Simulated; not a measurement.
Geometry optimisation, DFT PBEsol, scalar-relativistic, plane waves, PAW.

Input:

```yaml
crystal:
  lattice:
    - [0.0, 4.026, 4.026]
    - [4.026, 0.0, 4.026]
    - [4.026, 4.026, 0.0]
  atoms:
    - { symbol: Mg, position: [0.0, 0.0, 0.0] }
    - { symbol: O, position: [0.25, 0.25, 0.25] }
    - { symbol: Mg, position: [0.0, 0.0, 0.5] }
    - { symbol: O, position: [0.25, 0.25, 0.75] }
    - { symbol: Mg, position: [0.0, 0.5, 0.0] }
    - { symbol: O, position: [0.25, 0.75, 0.25] }
    - { symbol: Mg, position: [0.0, 0.5, 0.5] }
    - { symbol: O, position: [0.25, 0.75, 0.75] }
    - { symbol: Mg, position: [0.5, 0.0, 0.0] }
    - { symbol: O, position: [0.75, 0.25, 0.25] }
    - { symbol: Mg, position: [0.5, 0.0, 0.5] }
    - { symbol: O, position: [0.75, 0.25, 0.75] }
    - { symbol: Mg, position: [0.5, 0.5, 0.0] }
    - { symbol: O, position: [0.75, 0.75, 0.25] }
    - { symbol: Mg, position: [0.5, 0.5, 0.5] }
    - { symbol: O, position: [0.75, 0.75, 0.75] }
    - { symbol: F, position: [0.1297441, 0.6303955, 0.1211898] }
total_charge: -1
basis:
  ecutwfc: 420.0
kpoints:
  mp_grid: { grid: [2, 2, 2] }
hamiltonian:
  xc: pbesol
  pseudopotentials: { kind: paw, paw: { folder: soft_1 } }
scf:
  occupations: { method: fermi_dirac, width: 0.02 }
  lower_state_search: "off"
relax:
  f_tol: 0.08
  max_steps: 25
  adjacent_minimum: "off"
```

Launched with:

```bash
$ dft run input.yaml --threads 1 --pin off --max-ram 3072MiB --backend cpu --events-out ev --progress --plain --runs-dir out
```

Task: Where does it end, and by what steps?

Result: The forces met the threshold. The force dipped under the threshold on the way, but the program's further checks kept it going. Limits of this set-up: coarse k mesh, PAW files made for another functional, a small cell, in which the defect meets its images, charged cell in a uniform background, uncorrected. After 6 steps the energy has fallen by 4.780 eV; O6 moved furthest, 0.22 Å.

```csv
step,energy less start (eV),largest force component (eV/Å),accepted
0,0.0000,6.921,yes
1,-4.1070,2.138,yes
2,-4.7293,0.606,yes
3,-4.7690,0.280,yes
4,-4.7718,0.234,yes
5,-4.7803,0.010,yes
6,-4.7803,0.010,yes
```

```xyz
17
Lattice="0.0000 4.0260 4.0260 4.0260 0.0000 4.0260 4.0260 4.0260 0.0000" Properties=species:S:1:pos:R:3
Mg 0.016 -0.015 0.018
O 1.885 2.142 1.887
Mg 2.005 2.021 0.011
O 4.028 4.025 2.014
Mg 1.998 -0.015 2.000
O 4.155 2.142 4.157
Mg 4.042 2.029 2.000
O 5.911 3.898 4.157
Mg 0.009 2.021 2.007
O 2.012 4.025 4.030
Mg 2.005 4.018 2.007
O 4.028 6.040 4.030
Mg 1.998 2.029 4.044
O 4.155 3.898 5.913
Mg 4.035 4.018 4.037
O 6.038 6.040 6.040
F 3.020 1.007 3.022
```

Run time: 10 s on 1 thread of AMD EPYC 9R45 96-Core Processor (Zen 5), with other jobs on the host, peak memory 0.45 GiB.
